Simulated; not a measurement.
# MoRh: band structure with PBEsol

MoRh:

```
Rh Mo
1.0
     2.79543    0.00000    0.00000
    -1.39772    2.42092    0.00000
     0.00000    0.00000    4.43737
Rh Mo
1 1
Direct
  0.33333 0.66667 0.00000
  0.00000 0.00000 0.50000
```

The cell comes from a database or a generator and needn't be the stable form of this composition.

```json
{
 "Program": "unnamed code",
 "Task": "band structure",
 "Functional": "PBEsol",
 "Potentials or basis": "JTH PAW",
 "Cutoff": "2100 eV (not typed: the program's choice for these potentials)",
 "k mesh": "11 × 11 × 6",
 "Occupations": "fermi-dirac, width 0.05 eV",
 "Spin": "no spin polarisation",
 "Path": "[[\"G\", \"M\", \"K\", \"G\", \"A\", \"L\", \"H\", \"A\"], [\"L\", \"M\"], [\"K\", \"H\"]]",
 "Points for each segment of the path": "14"
}
```

* Pressure: -12.5 GPa
* Band gap on the k mesh: none (metal or under the smearing width)

Stress tensor (GPa, compression positive):
```
-12.78   0.00   0.00
  0.00 -12.78   0.00
  0.00   0.00 -11.85
```

Levels at the corners of the path, in eV from the Fermi level:
| point | band 13 | band 14 | band 15 | band 16 | band 17 | band 18 | band 19 | band 20 |
| --- | --- | --- | --- | --- | --- | --- | --- | --- |
| Γ | -1.82 | -1.40 | -1.40 | -0.52 | -0.52 | 1.28 | 2.45 | 2.45 |
| M | -1.65 | -1.50 | -0.81 | 0.41 | 2.74 | 3.82 | 4.16 | 6.69 |
| K | -2.90 | -1.60 | -0.31 | 1.13 | 1.87 | 1.91 | 6.73 | 6.88 |
| Γ | -1.82 | -1.40 | -1.40 | -0.52 | -0.52 | 1.28 | 2.45 | 2.45 |
| A | -2.70 | -1.91 | -1.91 | -1.57 | 0.51 | 0.51 | 2.37 | 2.37 |
| L | -1.65 | 0.05 | 0.27 | 0.98 | 1.56 | 2.93 | 4.06 | 4.18 |
| H | -2.80 | -1.37 | -0.63 | -0.27 | 1.04 | 2.54 | 7.08 | 9.28 |
| A | -2.70 | -1.91 | -1.91 | -1.57 | 0.51 | 0.51 | 2.37 | 2.37 |
| L | -1.65 | 0.05 | 0.27 | 0.98 | 1.56 | 2.93 | 4.06 | 4.18 |
| M | -1.65 | -1.50 | -0.81 | 0.41 | 2.74 | 3.82 | 4.16 | 6.69 |
| K | -2.90 | -1.60 | -0.31 | 1.13 | 1.87 | 1.91 | 6.73 | 6.88 |
| H | -2.80 | -1.37 | -0.63 | -0.27 | 1.04 | 2.54 | 7.08 | 9.28 |

Wall time 62 s on 2 threads of Intel(R) Xeon(R) Processor @ 2.50GHz (Skylake/Cascade Lake) (shared host), peak memory 0.81 GiB.
